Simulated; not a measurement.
**InH₃+ (doublet): inputs that go wrong at scale of all distances = 1.123**

2 inputs are run for InH₃+ (doublet) as typed; the log has to tell whether the result can be used and what must change.

Program: an electronic-structure code, Gaussian basis. Level of theory: the settings change from run to run. These are calculated values, not measurements.

27 further runs of the same task are left out: 9 for a known fault of the program, 14 that didn't finish, 4 set aside as unsound or not needed.

## Step 1: The system

The geometry derives from a PBE0/def2-TZVP stationary point (not a proven minimum). All distances are scaled together. No spin-orbit coupling is included. Elements past krypton take def2 core potentials.

4 atoms, charge 1, spin multiplicity 2.

Atoms are counted from 1 here; the program's logs count them from 0.

Bond lengths: In1–H3 1.874 Å, In1–H4 1.874 Å. Angles: H3–In1–H4 174.7°.

## Step 2: Input 1

in.yaml reads:

```yaml
crystal:
  periodic: [false, false, false]
  atoms:
    - {symbol: In, position_ang: [0.000000, -0.021101, 0.000621]}
    - {symbol: H, position_ang: [0.000000, 2.620014, -0.076853]}
    - {symbol: H, position_ang: [0.000000, -0.162038, -1.867806]}
    - {symbol: H, position_ang: [0.000000, -0.054281, 1.873922]}
basis:
  gaussian: {orbitals: def2-SVP}
total_charge: 1
magnetization: {spin_polarized: false, initial_magnetization: 1}
correlation: {method: sc_nevpt2, electrons: outside_noble_gas, active_space: {window: {electrons: 1, orbitals: 5}, states: [{multiplicity: 2, weights: [1, 0.5]}]}}
output: {forces: true}
```

The run is started by

```bash
$ dft run in.yaml --threads 1 --pin off --events-out ev --progress --plain --max-ram 2393MiB
```

Output:

```text
Functional definition: HF
  name "HF"
  cite "Fock, Z. Phys. 61, 126 (1930) doi:10.1007/BF01340294"
  parent pbe
  exchange = exact_x
  correlation = 0
871 factors; integrals over basis functions are off by at most 1.8e-7 eV
mean field evaluation 1: about -5184.7964 eV, gradient 7.9e0 eV
mean field evaluation 2: about -5184.8108 eV, gradient 7.9e0 eV
mean field evaluation 4: about -5185.7492 eV, gradient 4.1e-1 eV
mean field evaluation 8: about -5185.7505 eV, gradient 3.5e-2 eV
mean field -5185.75050487 eV, -190.5728160262 hartree, gradient 1.3e-6 eV, S^2 0.750000; 0 other end points of the search recorded, 0 dependent functions left out
reference -5185.75050487 eV, -190.5728160262 hartree; 12, 11 occupied and 29, 30 virtual orbitals, 871 factors
state -5185.69663738 eV, -190.5708364321 hartree
state -5176.84345105 eV, -190.2454878354 hartree
state -5185.69663738 eV, -190.5708364321 hartree; corrected -5187.01561129 eV, -190.6193078296 hartree
state -5176.84345105 eV, -190.2454878354 hartree; corrected -5178.60690151 eV, -190.3102934448 hartree
WARN: 3 active orbitals are nearly empty or full. The corrections depend on them more than the energy does, and are more stable in an active space without them
the calculation of the forces begins
Error: an active orbital is full or empty, and SC-NEVPT2 has no forces then: leave it out of the active space
```

It took 4.7 s on 1 thread of Intel Xeon at 2.50GHz, shared host.

Diagnosis: The run stopped with an error. It says: «an active orbital is full or empty, and SC-NEVPT2 has no forces then: leave it out of the active space». Cure: drop the forces, or choose an active space whose orbitals are all partly filled.

## Step 3: Input 2

in.yaml reads:

```yaml
crystal:
  periodic: [false, false, false]
  atoms:
    - {symbol: In, position_ang: [0.000000, -0.021101, 0.000621]}
    - {symbol: H, position_ang: [0.000000, 2.620014, -0.076853]}
    - {symbol: H, position_ang: [0.000000, -0.162038, -1.867806]}
    - {symbol: H, position_ang: [0.000000, -0.054281, 1.873922]}
basis:
  gaussian: {orbitals: def2-SVP}
total_charge: 1
magnetization: {spin_polarized: false, initial_magnetization: 1}
hamiltonian: {xc: r2scan}
correlation: {method: sc_nevpt2, electrons: all, active_space: {window: {electrons: 3, orbitals: 3}}}
accuracy: high
```

Same command.

Output:

```text
Error: invalid value for `correlation.active_space`: it starts from restricted Hartree–Fock orbitals; set hamiltonian.xc: hf without magnetization.spin_polarized
```

Run time: 0.03 s. Hardware: 1 thread of Intel Xeon at 2.50GHz, shared host.

What is wrong: The run was refused. An active space is asked on a functional's orbitals. Cure: start from Hartree-Fock.

## Step 4: How the runs ended

```tsv
input	level	ended	cause	time
1	NEVPT2(1,5)/def2-SVP	stopped by an error	an active orbital is full or empty, and SC-NEVPT2 has no forces then: leave it out of the active space	4.7 s
2	NEVPT2(3,3)/def2-SVP	refused	an active space is asked on a functional's orbitals	0.03 s
```

1 stopped by an error, 1 refused.
